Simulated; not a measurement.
# BaCu3: one candidate of a structure search, part 2 of 3

Aim: relax a trial structure of BaCu3 and see where it ends.

DFT PBE, scalar-relativistic, plane waves, PAW.

### Step 3. A loose first relaxation

File input.yaml:

```yaml
crystal:
  lattice:
    - [3.10379964, 0.0, 0.0]
    - [-1.55189982, 2.68796934, 0.0]
    - [0.0, 0.0, 9.79110706]
  atoms:
    - { symbol: Ba, position: [0.0, 0.0, 0.0] }
    - { symbol: Cu, position: [0.0, 0.0, 0.5] }
    - { symbol: Cu, position: [0.66666667, 0.33333333, 0.249384] }
    - { symbol: Cu, position: [0.66666667, 0.33333333, 0.750616] }
basis:
  ecutwfc: 420
kpoints:
  mp_grid: { grid: [6, 6, 2] }
hamiltonian:
  xc: pbe
scf:
  occupations: { method: gaussian, width: 0.1 }
  lower_state_search: "off"
output:
  forces: true
  stress: true
  eigenvalues: true
relax:
  adjacent_minimum: "off"
  f_tol: 0.04
  max_steps: 70
  cell: { stress_tol: 0.4 }
```

The run is started by

```sh
dft run input.yaml --threads 1 --pin off --max-ram 2048MiB --backend cpu --events-out ev --progress --plain --runs-dir out
```

Log:

```text
Warning: RAYON_NUM_THREADS=1 ignored (pool sized by the plan → 1); use --threads N
Engine: dft, x86_64-unknown-linux-gnu
Pseudopotentials: kind: paw
Pseudopotential: Ba, paw, valence charge 10, recommended cutoff 420 eV (normal), Ba.paw
Pseudopotential: Cu, paw, valence charge 19, recommended cutoff 420 eV (normal), Cu.paw
Functional definition: PBE
  parameter kappa = 0.804
  parameter beta = 0.06672455060314922
  exchange = pbe_x(kappa = kappa, mu = beta*pi^2/3)
  correlation = pbe_c(beta = beta)
Crystal: 4 atoms, lattice volume = 81.686 Å³
Basis set: ecut = 420 eV, 1581 PW (Γ), exchange–correlation on 48×48×144 points (8 copies of the dense FFT grid, shifted against one another)
Bands: 41, of which v1, the nominal top of the filled ones, is band 34 counted from 1 (33 counted from 0)
Symmetry: 12 space group operations
Space group: P-6m2 (ITA 187), of the structure as read, at distance tolerance 4.3e-5 Å
k-points: 14 of 72 (time reversal used)
Non-local potential: Ba, projectors of the file, l = 0: 3, l = 1: 2, l = 2: 2, l = 3: 2
Non-local potential: Cu, projectors of the file, l = 0: 3, l = 1: 2, l = 2: 3, l = 3: 1
PAW form: soft (Blöchl's): semilocal exchange-correlation on the pseudo side does not see the compensation charge
PAW one-centre angular grid: Ba, 194 points (default); XC on 64 Gauss nodes
PAW one-centre angular grid: Cu, 590 points (default); XC on 64 Gauss nodes
Initial density: superposition of atomic densities (neutral atoms: chi_scale 0, normalization atom), corrected by the library's trained network
Initial wavefunctions: pseudopotential atomic-orbital guess
Functional: x = pbe(κ = 0.804, μ = 0.2195149727645171), c = pbe(β = 0.06672455060314922)
SCF iter   1: F=—  HF=-25821.420149 eV  |F-HF|=—  |Δ(HF+E_count)|=         —  Δρ=8.53e-3  dr2=2.31e-1  ethr=1.77e-3  ⟨swp⟩=8.4  Hψ=2820  notcnv=0  defer=2
preconditioner: auto → Kerker (q_TF=auto, 2.640 Å⁻¹)  [metal: Δε(μ)=0.049 eV  Ē_g=7.443 eV  σ=0.100 eV  W_gap=0.26  n_scr=26 (ndim 8)  ℏωp=26.3 eV  f_vac=0.000  D(μ)=3.29/eV (n_scr^D=38)]
SCF iter   2: F=—  HF=-25821.402468 eV  |F-HF|=—  |Δ(HF+E_count)|=   1.77e-2  Δρ=3.58e-3  dr2=6.87e-2  ethr=3.45e-4  ⟨swp⟩=1.8  Hψ=907  notcnv=0  defer=16
SCF iter   3: F=—  HF=-25821.393882 eV  |F-HF|=—  |Δ(HF+E_count)|=   8.59e-3  Δρ=3.33e-3  dr2=2.22e-2  ethr=1.03e-4  ⟨swp⟩=2.6  Hψ=914  notcnv=0  defer=16
SCF iter   4: F=—  HF=-25821.390640 eV  |F-HF|=—  |Δ(HF+E_count)|=   3.24e-3  Δρ=8.50e-4  dr2=2.56e-3  ethr=3.31e-5  ⟨swp⟩=2.1  Hψ=851  notcnv=0  defer=16
SCF iter   5: F=—  HF=-25821.390532 eV  |F-HF|=—  |Δ(HF+E_count)|=   1.08e-4  Δρ=5.72e-4  dr2=1.58e-3  ethr=3.82e-6  ⟨swp⟩=2.1  Hψ=943  notcnv=0  defer=16
SCF iter   6: F=—  HF=-25821.390338 eV  |F-HF|=—  |Δ(HF+E_count)|=   1.94e-4  Δρ=2.11e-4  dr2=1.82e-4  ethr=2.36e-6  ⟨swp⟩=1.6  Hψ=600  notcnv=0  defer=21
SCF iter   7: F=—  HF=-25821.390316 eV  |F-HF|=—  |Δ(HF+E_count)|=   2.20e-5  Δρ=5.25e-5  dr2=3.87e-6  ethr=2.71e-7  ⟨swp⟩=2.1  Hψ=845  notcnv=0  defer=21
SCF iter   8: F=—  HF=-25821.390331 eV  |F-HF|=—  |Δ(HF+E_count)|=   1.46e-5  Δρ=1.77e-5  dr2=1.21e-6  ethr=5.77e-9  ⟨swp⟩=2.1  Hψ=1028  notcnv=0  defer=32
SCF iter   9: F=—  HF=-25821.390330 eV  |F-HF|=—  |Δ(HF+E_count)|=   1.09e-7  Δρ=1.34e-5  dr2=9.49e-7  ethr=1.81e-9  ⟨swp⟩=2.0  Hψ=785  notcnv=0  defer=32
SCF iter  10: F=-25821.390330 eV  HF=-25821.390330 eV  |F-HF|=2.00e-8  |Δ(HF+E_count)|=   1.14e-7  Δρ=2.02e-6  dr2=2.11e-8  ethr=1.49e-10  ⟨swp⟩=10.9  Hψ=3060  notcnv=0
SCF 1 converged in 10 iterations: F = -25821.390330 eV  dr2 = 2.11e-8
relax step   1: F+E_penalty+E_count = -25821.39033032 eV  Δ(F+E_penalty+E_count) = +0.000e0 eV  max|allowed force component| = 1.298e0 eV/Å  Δτ_max = 0.0000 Å  P = +0.274 GPa  Ω = 81.686 Å³  (10 SCF iters, dr2 threshold 1.00e-7 eV, accepted)
Crystal: 4 atoms, lattice volume = 81.937 Å³
Basis set: ecut = 420 eV, 1593 PW (Γ), exchange–correlation on 48×48×144 points (8 copies of the dense FFT grid, shifted against one another)
Initial density: handed on by an earlier stage of this run
Initial wavefunctions: those handed on with the density
iter 1 solved again at ethr=6.12e-4 eV; its pass at ethr=3.10e-3 eV (dr2=4.10e-1 eV) is discarded
SCF iter   1: F=—  HF=-25821.953960 eV  |F-HF|=—  |Δ(HF+E_count)|=         —  Δρ=2.37e-2  dr2=4.18e-1  ethr=6.12e-4  ⟨swp⟩=1.5  Hψ=3285  notcnv=0
preconditioner: auto → Kerker (q_TF=auto, 2.638 Å⁻¹)  [metal: Δε(μ)=0.103 eV  Ē_g=7.229 eV  σ=0.100 eV  W_gap=0.46  n_scr=26 (ndim 8)  ℏωp=26.3 eV  f_vac=0.000  D(μ)=4.64/eV (n_scr^D=50)]
SCF iter   2: F=—  HF=-25821.867388 eV  |F-HF|=—  |Δ(HF+E_count)|=   8.66e-2  Δρ=1.14e-2  dr2=1.04e-1  ethr=6.12e-4  ⟨swp⟩=2.0  Hψ=923  notcnv=0
preconditioner: auto → Resta (q_TF=auto, 2.638 Å⁻¹)  ε∞=14.0  [insulator: Δε(μ)=0.102 eV  Ē_g=7.290 eV  σ=0.100 eV  W_gap=0.50  n_scr=26 (ndim 8)  ℏωp=26.3 eV  f_vac=0.000  D(μ)=5.34/eV (n_scr^D=52)  ε∞_Penn≈14.0]
SCF iter   3: F=—  HF=-25821.837118 eV  |F-HF|=—  |Δ(HF+E_count)|=   3.03e-2  Δρ=5.29e-3  dr2=1.26e-2  ethr=1.56e-4  ⟨swp⟩=2.1  Hψ=1111  notcnv=0
SCF iter   4: F=—  HF=-25821.833257 eV  |F-HF|=—  |Δ(HF+E_count)|=   3.86e-3  Δρ=1.07e-3  dr2=1.36e-3  ethr=1.89e-5  ⟨swp⟩=2.0  Hψ=1080  notcnv=0
SCF iter   5: F=—  HF=-25821.833265 eV  |F-HF|=—  |Δ(HF+E_count)|=   8.21e-6  Δρ=1.74e-4  dr2=2.95e-5  ethr=2.03e-6  ⟨swp⟩=2.4  Hψ=1003  notcnv=0
SCF iter   6: F=—  HF=-25821.833261 eV  |F-HF|=—  |Δ(HF+E_count)|=   4.36e-6  Δρ=9.17e-5  dr2=5.06e-6  ethr=4.40e-8  ⟨swp⟩=2.2  Hψ=989  notcnv=0
SCF iter   7: F=—  HF=-25821.833261 eV  |F-HF|=—  |Δ(HF+E_count)|=   2.86e-7  Δρ=8.25e-5  dr2=3.52e-6  ethr=7.56e-9  ⟨swp⟩=2.4  Hψ=1026  notcnv=0
SCF iter   8: F=-25821.833260 eV  HF=-25821.833260 eV  |F-HF|=2.99e-7  |Δ(HF+E_count)|=   4.17e-7  Δρ=2.31e-5  dr2=3.39e-7  ethr=5.97e-10  ⟨swp⟩=7.4  Hψ=3020  notcnv=0
SCF 2 converged in 8 iterations: F = -25821.833260 eV  dr2 = 3.39e-7
relax step   2: F+E_penalty+E_count = -25821.83326010 eV  Δ(F+E_penalty+E_count) = -4.429e-1 eV  max|allowed force component| = 9.156e-1 eV/Å  Δτ_max = 0.1950 Å  P = -2.465 GPa  Ω = 81.937 Å³  energy of the carried Pulay correction = -7.166e-5 eV  (8 SCF iters, dr2 threshold 4.00e-7 eV, accepted)
Crystal: 4 atoms, lattice volume = 77.740 Å³
Basis set: ecut = 420 eV, 1507 PW (Γ), exchange–correlation on 48×48×144 points (8 copies of the dense FFT grid, shifted against one another)
SCF iter   1: F=—  HF=-25822.692813 eV  |F-HF|=—  |Δ(HF+E_count)|=         —  Δρ=5.29e-2  dr2=4.34e0  ethr=3.10e-3  ⟨swp⟩=9.1  Hψ=2829  notcnv=0  defer=2
preconditioner: auto → Kerker (q_TF=auto, 2.662 Å⁻¹)  [metal: Δε(μ)=0.044 eV  Ē_g=6.974 eV  σ=0.100 eV  W_gap=0.24  n_scr=24 (ndim 8)  ℏωp=27.0 eV  f_vac=0.000  D(μ)=5.27/eV (n_scr^D=52)]
SCF iter   2: F=—  HF=-25822.427393 eV  |F-HF|=—  |Δ(HF+E_count)|=   2.65e-1  Δρ=1.75e-2  dr2=1.00e0  ethr=3.10e-3  ⟨swp⟩=2.1  Hψ=742  notcnv=0  defer=27
SCF iter   3: F=—  HF=-25822.338561 eV  |F-HF|=—  |Δ(HF+E_count)|=   8.88e-2  Δρ=1.24e-2  dr2=3.52e-1  ethr=1.49e-3  ⟨swp⟩=2.2  Hψ=1079  notcnv=0  defer=32
SCF iter   4: F=—  HF=-25822.311881 eV  |F-HF|=—  |Δ(HF+E_count)|=   2.67e-2  Δρ=3.47e-3  dr2=6.46e-2  ethr=5.26e-4  ⟨swp⟩=2.0  Hψ=761  notcnv=0  defer=33
SCF iter   5: F=—  HF=-25822.307233 eV  |F-HF|=—  |Δ(HF+E_count)|=   4.65e-3  Δρ=4.12e-3  dr2=8.59e-3  ethr=9.65e-5  ⟨swp⟩=2.4  Hψ=1065  notcnv=0  defer=34
SCF iter   6: F=—  HF=-25822.305566 eV  |F-HF|=—  |Δ(HF+E_count)|=   1.67e-3  Δρ=1.21e-3  dr2=1.13e-3  ethr=1.28e-5  ⟨swp⟩=2.1  Hψ=999  notcnv=0  defer=34
SCF iter   7: F=—  HF=-25822.305400 eV  |F-HF|=—  |Δ(HF+E_count)|=   1.65e-4  Δρ=6.80e-4  dr2=1.06e-3  ethr=1.69e-6  ⟨swp⟩=2.1  Hψ=989  notcnv=0  defer=34
SCF iter   8: F=—  HF=-25822.305296 eV  |F-HF|=—  |Δ(HF+E_count)|=   1.05e-4  Δρ=3.06e-4  dr2=1.67e-4  ethr=1.58e-6  ⟨swp⟩=1.4  Hψ=610  notcnv=0  defer=34
SCF iter   9: F=—  HF=-25822.305248 eV  |F-HF|=—  |Δ(HF+E_count)|=   4.80e-5  Δρ=4.88e-5  dr2=1.06e-6  ethr=2.50e-7  ⟨swp⟩=2.1  Hψ=906  notcnv=0  defer=34
SCF iter  10: F=-25822.305247 eV  HF=-25822.305248 eV  |F-HF|=7.31e-8  |Δ(HF+E_count)|=   1.06e-7  Δρ=1.31e-5  dr2=1.80e-7  ethr=5.97e-10  ⟨swp⟩=13.4  Hψ=3497  notcnv=0
SCF 3 converged in 10 iterations: F = -25822.305247 eV  dr2 = 1.80e-7
relax step   3: F+E_penalty+E_count = -25822.30524749 eV  Δ(F+E_penalty+E_count) = -4.720e-1 eV  max|allowed force component| = 6.344e-1 eV/Å  Δτ_max = 0.1950 Å  P = -1.803 GPa  Ω = 77.740 Å³  energy of the carried Pulay correction = +1.158e-3 eV  (10 SCF iters, dr2 threshold 4.00e-7 eV, accepted)
[... from here on, the SCF cycles and remarks between the steps are left out ...]
relax step   4: F+E_penalty+E_count = -25822.57563730 eV  Δ(F+E_penalty+E_count) = -2.704e-1 eV  max|allowed force component| = 3.521e-1 eV/Å  Δτ_max = 0.1097 Å  P = -0.122 GPa  Ω = 77.196 Å³  energy of the carried Pulay correction = +1.322e-3 eV  (9 SCF iters, dr2 threshold 4.00e-7 eV, accepted)
relax step   5: F+E_penalty+E_count = -25822.75785799 eV  Δ(F+E_penalty+E_count) = -1.822e-1 eV  max|allowed force component| = 1.626e-1 eV/Å  Δτ_max = 0.0941 Å  P = +1.513 GPa  Ω = 78.276 Å³  energy of the carried Pulay correction = +9.973e-4 eV  (8 SCF iters, dr2 threshold 4.00e-7 eV, accepted)
relax step   6: F+E_penalty+E_count = -25822.95767101 eV  Δ(F+E_penalty+E_count) = -1.998e-1 eV  max|allowed force component| = 2.585e-1 eV/Å  Δτ_max = 0.0585 Å  P = +0.873 GPa  Ω = 81.810 Å³  energy of the carried Pulay correction = -3.528e-5 eV  (9 SCF iters, dr2 threshold 4.00e-7 eV, accepted)
relax step   7: F+E_penalty+E_count = -25823.16521905 eV  Δ(F+E_penalty+E_count) = -2.075e-1 eV  max|allowed force component| = 2.460e-1 eV/Å  Δτ_max = 0.0757 Å  P = -0.013 GPa  Ω = 83.977 Å³  energy of the carried Pulay correction = -6.467e-4 eV  (9 SCF iters, dr2 threshold 4.00e-7 eV, accepted)
relax step   8: F+E_penalty+E_count = -25823.09440270 eV  Δ(F+E_penalty+E_count) = +7.082e-2 eV  max|allowed force component| = 5.362e-1 eV/Å  Δτ_max = 0.1043 Å  P = -0.865 GPa  Ω = 84.595 Å³  energy of the carried Pulay correction = -8.183e-4 eV  (8 SCF iters, dr2 threshold 4.00e-7 eV, rejected (line search))
relax step   9: F+E_penalty+E_count = -25823.19210330 eV  Δ(F+E_penalty+E_count) = -2.688e-2 eV  max|allowed force component| = 5.113e-2 eV/Å  Δτ_max = 0.0443 Å  P = -0.361 GPa  Ω = 84.425 Å³  energy of the carried Pulay correction = -7.711e-4 eV  (11 SCF iters, accepted)
relax step  10: F+E_penalty+E_count = -25823.19203020 eV  Δ(F+E_penalty+E_count) = +7.310e-5 eV  max|allowed force component| = 7.236e-2 eV/Å  Δτ_max = 0.0166 Å  P = +0.411 GPa  Ω = 83.893 Å³  energy of the carried Pulay correction = -6.235e-4 eV  (8 SCF iters, dr2 threshold 4.00e-7 eV, rejected (line search))
relax step  11: F+E_penalty+E_count = -25823.19295344 eV  Δ(F+E_penalty+E_count) = -8.501e-4 eV  max|allowed force component| = 6.593e-3 eV/Å  Δτ_max = 0.0058 Å  P = -0.021 GPa  Ω = 84.176 Å³  energy of the carried Pulay correction = -7.023e-4 eV  (10 SCF iters, accepted)
relax step  12: F+E_penalty+E_count = -25823.33851820 eV  Δ(F+E_penalty+E_count) = -1.456e-1 eV  max|allowed force component| = 1.490e-2 eV/Å  Δτ_max = 0.0000 Å  P = +2.998 GPa  Ω = 84.176 Å³  stress off target by 4.44e0 GPa  SCF on the basis re-selected at this cell (its energy is not comparable with the rows above)  (10 SCF iters)
relax step  13: F+E_penalty+E_count = -25823.38438525 eV  Δ(F+E_penalty+E_count) = -4.587e-2 eV  max|allowed force component| = 1.924e-2 eV/Å  Δτ_max = 0.0066 Å  P = +2.559 GPa  Ω = 85.370 Å³  energy of the carried Pulay correction = -3.468e-4 eV  (8 SCF iters, dr2 threshold 4.00e-7 eV, accepted)
relax step  14: F+E_penalty+E_count = -25823.43854030 eV  Δ(F+E_penalty+E_count) = -5.416e-2 eV  max|allowed force component| = 2.626e-2 eV/Å  Δτ_max = 0.0100 Å  P = +1.669 GPa  Ω = 87.530 Å³  energy of the carried Pulay correction = -9.654e-4 eV  (9 SCF iters, dr2 threshold 4.00e-7 eV, accepted)
relax step  15: F+E_penalty+E_count = -25823.49037105 eV  Δ(F+E_penalty+E_count) = -5.183e-2 eV  max|allowed force component| = 3.776e-2 eV/Å  Δτ_max = 0.0088 Å  P = +1.167 GPa  Ω = 89.767 Å³  energy of the carried Pulay correction = -1.583e-3 eV  (9 SCF iters, dr2 threshold 4.00e-7 eV, accepted)
relax step  16: F+E_penalty+E_count = -25823.50435562 eV  Δ(F+E_penalty+E_count) = -1.398e-2 eV  max|allowed force component| = 8.701e-4 eV/Å  Δτ_max = 0.0011 Å  P = +0.131 GPa  Ω = 92.418 Å³  energy of the carried Pulay correction = -2.304e-3 eV  (9 SCF iters, dr2 threshold 4.00e-7 eV, accepted)
Basis set: ecut = 420 eV, 1847 PW (Γ), exchange–correlation on 54×54×96 points (8 copies of the dense FFT grid, shifted against one another)
iter 1 solved again at ethr=1.68e-7 eV; its pass at ethr=3.10e-3 eV (dr2=1.13e-4 eV) is discarded
SCF iter   1: F=—  HF=-25823.483964 eV  |F-HF|=—  |Δ(HF+E_count)|=         —  Δρ=1.66e-3  dr2=9.31e-5  ethr=1.68e-7  ⟨swp⟩=3.7  Hψ=4633  notcnv=0
preconditioner: auto → LDOS  [insulator: Δε(μ)=0.163 eV  Ē_g=7.105 eV  σ=0.100 eV  W_gap=0.74  n_scr=34 (ndim 8)  ℏωp=24.7 eV  f_vac=0.015  D(μ)=2.59/eV (n_scr^D=22)  ε∞_Penn≈13.1  β→1.0]
SCF iter   2: F=—  HF=-25823.507438 eV  |F-HF|=—  |Δ(HF+E_count)|=   2.35e-2  Δρ=1.12e-3  dr2=8.20e-4  ethr=1.39e-7  ⟨swp⟩=2.5  Hψ=1065  notcnv=0
SCF iter   3: F=—  HF=-25823.507342 eV  |F-HF|=—  |Δ(HF+E_count)|=   9.64e-5  Δρ=6.23e-4  dr2=2.03e-4  ethr=1.39e-7  ⟨swp⟩=2.2  Hψ=1050  notcnv=0
SCF iter   4: F=—  HF=-25823.507305 eV  |F-HF|=—  |Δ(HF+E_count)|=   3.73e-5  Δρ=7.04e-5  dr2=5.65e-6  ethr=1.39e-7  ⟨swp⟩=2.0  Hψ=1036  notcnv=0
SCF iter   5: F=—  HF=-25823.507310 eV  |F-HF|=—  |Δ(HF+E_count)|=   5.59e-6  Δρ=1.33e-4  dr2=1.11e-5  ethr=8.43e-9  ⟨swp⟩=2.1  Hψ=1043  notcnv=0
SCF iter   6: F=—  HF=-25823.507309 eV  |F-HF|=—  |Δ(HF+E_count)|=   1.60e-6  Δρ=4.10e-5  dr2=1.16e-6  ethr=8.43e-9  ⟨swp⟩=2.0  Hψ=939  notcnv=0
SCF iter   7: F=—  HF=-25823.507308 eV  |F-HF|=—  |Δ(HF+E_count)|=   3.11e-8  Δρ=5.57e-6  dr2=2.30e-8  ethr=1.73e-9  ⟨swp⟩=2.0  Hψ=967  notcnv=0
SCF iter   8: F=—  HF=-25823.507308 eV  |F-HF|=—  |Δ(HF+E_count)|=  9.02e-10  Δρ=2.50e-6  dr2=3.99e-9  ethr=3.44e-11  ⟨swp⟩=2.0  Hψ=1007  notcnv=0
SCF iter   9: F=-25823.507308 eV  HF=-25823.507308 eV  |F-HF|=8.15e-10  |Δ(HF+E_count)|=  5.31e-10  Δρ=1.13e-6  dr2=6.80e-10  ethr=3.82e-12  ⟨swp⟩=5.6  Hψ=2264  notcnv=0
SCF 17 converged in 9 iterations: F = -25823.507308 eV  dr2 = 6.80e-10
relax step  17: F+E_penalty+E_count = -25823.50730848 eV  Δ(F+E_penalty+E_count) = -2.953e-3 eV  max|allowed force component| = 1.735e-4 eV/Å  Δτ_max = 0.0000 Å  P = +0.192 GPa  Ω = 92.418 Å³  stress off target by 2.81e-1 GPa  SCF on the basis re-selected at this cell (its energy is not comparable with the rows above)  (9 SCF iters)
basis re-selected at this cell: Δ(F+E_penalty+E_count) = -2.953e-3 eV, ΔP = +0.061 GPa vs the last step (what re-selecting the basis moved, of the pressure what is left beyond the Pulay correction that the steps carried, after the strain that the cell walked since its last selection, with what the two solves' SCF thresholds leave and, on support functions, any second-order correction that the steps lacked; it is no measure of the basis error at this ecutwfc). The dense FFT grid was sized anew with the basis: this SCF ran on 27×27×48 points, the steps before it on 25×25×50, so part of this shift can come from that change (see relax.cell in the input reference). This SCF's stress stands 2.81e-1 GPa from its target on what of the cell is left free (relax.cell.stress_tol is 4.00e-1 GPa) and its largest allowed force component is 1.74e-4 eV/Å (relax.f_tol is 4.00e-2 eV/Å): within both
SCF converged after 9 iterations
Free energy (F): -25823.507308 eV
Harris-Foulkes:  -25823.507308 eV  (|F-HF|=8.15e-10)
Internal energy: -25823.494427 eV  (E = F + TS)
E sigma→0 (E₀):  -25823.500868 eV
Entropy (-TS):   -0.012881 eV (-3.220 meV/atom)
Fermi energy:    9.619520 eV
--- Per-component energies (eV) ---
  E_band       = -1478.518606
  E_kinetic    = 1068.448686
  E_local      = -19143.264435  (includes V_loc(G=0)·N_el)
  E_nonlocal   = 1233.669149
  E_hartree    = 8622.446332
  E_xc         = -432.803289
  E_vxc        = -476.945580  (∫ρ·V_xc dr)
  E_paw        = -10222.025217  (= ΣΔE_a)
  E_vpaw       = -1405.317877  (= ΣTr[D̂ρ^β])
  E_aug_tail   = 0.000833  (compensation charges beyond the density's cutoff)
  E_ewald      = -6949.966486
  E_smearing   = -0.012881  (= −TS)
  E_closure    = -0.000000  (closes the sum)
  Σ components = -25823.507308   (vs F -25823.507308, Δ=0.00e0)
--- Forces (eV/Å), atoms counted from 1 ---
  atom   1  Ba     0.00000000    -0.00000000     0.00000000
  atom   2  Cu     0.00000000     0.00000000     0.00000000
  atom   3  Cu     0.00000000    -0.00000000    -0.00017351
  atom   4  Cu     0.00000000    -0.00000000     0.00017351
  max |Σ_I F_I| component: 1.85e-17 eV/Å
--- Stress (GPa, compression-positive) ---
        0.280728       0.000000       0.000000
        0.000000       0.280728       0.000000
        0.000000       0.000000       0.015991
  P = ⅓ Tr σ = 0.1925 GPa (1.925 kbar)
--- Band table (eV; the first three rows and the last of 14) ---
  k-point 0: bands = ["-102.2934", "-102.2869", "-102.0794", "-59.7671", "-59.7029", "-59.6404", "-59.6404", "-59.6317", "-59.6317", "-59.4650", "-59.4650", "-59.4495", "-18.1390", "-3.4130", "-2.8696", "-2.8696", "3.7395", "6.5734", "6.6434", "6.6434", "6.9901", "6.9901", "7.2611", "7.4172", "7.4172", "7.5920", "7.8428", "7.8428", "8.1923", "8.1923", "8.5048", "8.5048", "8.7728", "9.0300", "12.4435", "12.4435", "12.9667", "14.9766", "14.9766", "15.1089", "15.5314"]
  k-point 1: bands = ["-102.2934", "-102.2868", "-102.0793", "-59.7671", "-59.7029", "-59.6404", "-59.6404", "-59.6317", "-59.6317", "-59.4650", "-59.4650", "-59.4495", "-18.1389", "-3.4314", "-2.8696", "-2.8696", "4.1762", "6.4008", "6.6451", "6.6451", "6.6810", "7.0093", "7.0093", "7.3866", "7.3866", "7.5581", "7.8535", "7.8535", "7.9128", "8.1978", "8.1978", "8.4953", "8.4953", "10.5494", "12.3969", "12.5381", "12.5381", "14.4945", "14.4945", "15.0888", "16.4268"]
  k-point 2: bands = ["-102.2933", "-102.2869", "-102.0794", "-59.7674", "-59.7028", "-59.6406", "-59.6399", "-59.6323", "-59.6317", "-59.4652", "-59.4647", "-59.4491", "-18.1019", "-3.3497", "-3.2131", "-2.9430", "4.1096", "6.5578", "6.6633", "6.6959", "6.8883", "7.0578", "7.3175", "7.4541", "7.4720", "7.7110", "7.8267", "7.8414", "8.1903", "8.2104", "8.4213", "8.4516", "9.0146", "9.3600", "11.5712", "12.9561", "13.1225", "13.6396", "14.4929", "14.5027", "15.5695"]
  k-point 13: bands = ["-102.2932", "-102.2869", "-102.0795", "-59.7685", "-59.7026", "-59.6420", "-59.6378", "-59.6341", "-59.6319", "-59.4664", "-59.4636", "-59.4477", "-17.9677", "-3.7705", "-3.7282", "-3.1245", "5.9802", "6.4595", "6.8140", "6.9625", "7.1622", "7.2542", "7.3877", "7.4627", "7.5199", "7.7755", "7.8213", "7.9431", "8.0950", "8.2050", "8.4337", "8.5772", "9.3665", "9.7449", "10.3267", "11.2307", "11.4890", "11.8184", "14.0253", "14.5156", "14.7119"]
--- Relaxed structure (15 steps of the walk, 13 accepted, 2 SCFs on fresh bases) ---
  F+E_penalty+E_count = -25823.50730848 eV   max|allowed force component| = 1.735e-4 eV/Å   (the final SCF, on the basis selected at the relaxed cell)
  cell:  # Å, volume = 92.4176 Å³
    - [3.890174283553779, 3.12275965295917e-33, 0.0]
    - [-1.9450871417768896, 3.3689897547065017, 0.0]
    - [0.0, 0.0, 7.051571647444795]
  atoms:
    - { symbol: Ba, position: [-9.251858607474687e-18, -1.8503717008154222e-17, 6.644001536342129e-19] }
    - { symbol: Cu, position: [-9.251858607474689e-18, -1.8503717008154222e-17, 0.5] }
    - { symbol: Cu, position: [0.6666666666666666, 0.3333333333333333, 0.33154688105660735] }
    - { symbol: Cu, position: [0.6666666666666666, 0.3333333333333333, 0.6684531189433925] }
```

It took 28 s on 1 thread of AMD EPYC 9R45 (Zen 5), shared host; peak memory 0.43 GiB.

Relaxation path:

| step | E - E(step 1) (eV/cell) | largest force component (eV/Å) | pressure (GPa) | volume (Å³) |
| --- | --- | --- | --- | --- |
| 1 | 0.0000 | 1.2976 | 0.27 | 81.69 |
| 2 | -0.4429 | 0.9156 | -2.46 | 81.94 |
| 3 | -0.9149 | 0.6344 | -1.80 | 77.74 |
| 4 | -1.1853 | 0.3521 | -0.12 | 77.20 |
| 5 | -1.3675 | 0.1626 | 1.51 | 78.28 |
| 6 | -1.5673 | 0.2585 | 0.87 | 81.81 |
| 7 | -1.7749 | 0.2460 | -0.01 | 83.98 |
| 8 | -1.7041 | 0.5362 | -0.86 | 84.60 |
| 9 | -1.8018 | 0.0511 | -0.36 | 84.42 |
| 10 | -1.8017 | 0.0724 | 0.41 | 83.89 |
| 11 | -1.8026 | 0.0066 | -0.02 | 84.18 |
| 12 | -1.9482 | 0.0149 | 3.00 | 84.18 |
| 13 | -1.9941 | 0.0192 | 2.56 | 85.37 |
| 14 | -2.0482 | 0.0263 | 1.67 | 87.53 |
| 15 | -2.1000 | 0.0378 | 1.17 | 89.77 |
| 16 | -2.1140 | 0.0009 | 0.13 | 92.42 |
| 17 | -2.1170 | 0.0002 | 0.19 | 92.42 |

Step 1 is the start. Steps 12, 17 each repeat the geometry before them on a plane-wave basis chosen anew, so the energy can jump there without any move. Steps 8, 10 were tried and not accepted.

|  | before | after | change |
| --- | --- | --- | --- |
| a (Å) | 3.104 | 3.890 | +25.3 % |
| b (Å) | 3.104 | 3.890 | +25.3 % |
| c (Å) | 9.791 | 7.052 | -28.0 % |
| volume (Å³/atom) | 20.42 | 23.10 | +13.1 % |
| shortest distance (Å) | 3.029 | 2.376 | -21.6 % |
| space group (0.01 Å) | P-6m2 | P-6m2 | same |

Forces and stress were held to the start's 12 operations: a distortion of lower symmetry was not tested.

[end of part 2 of 3]
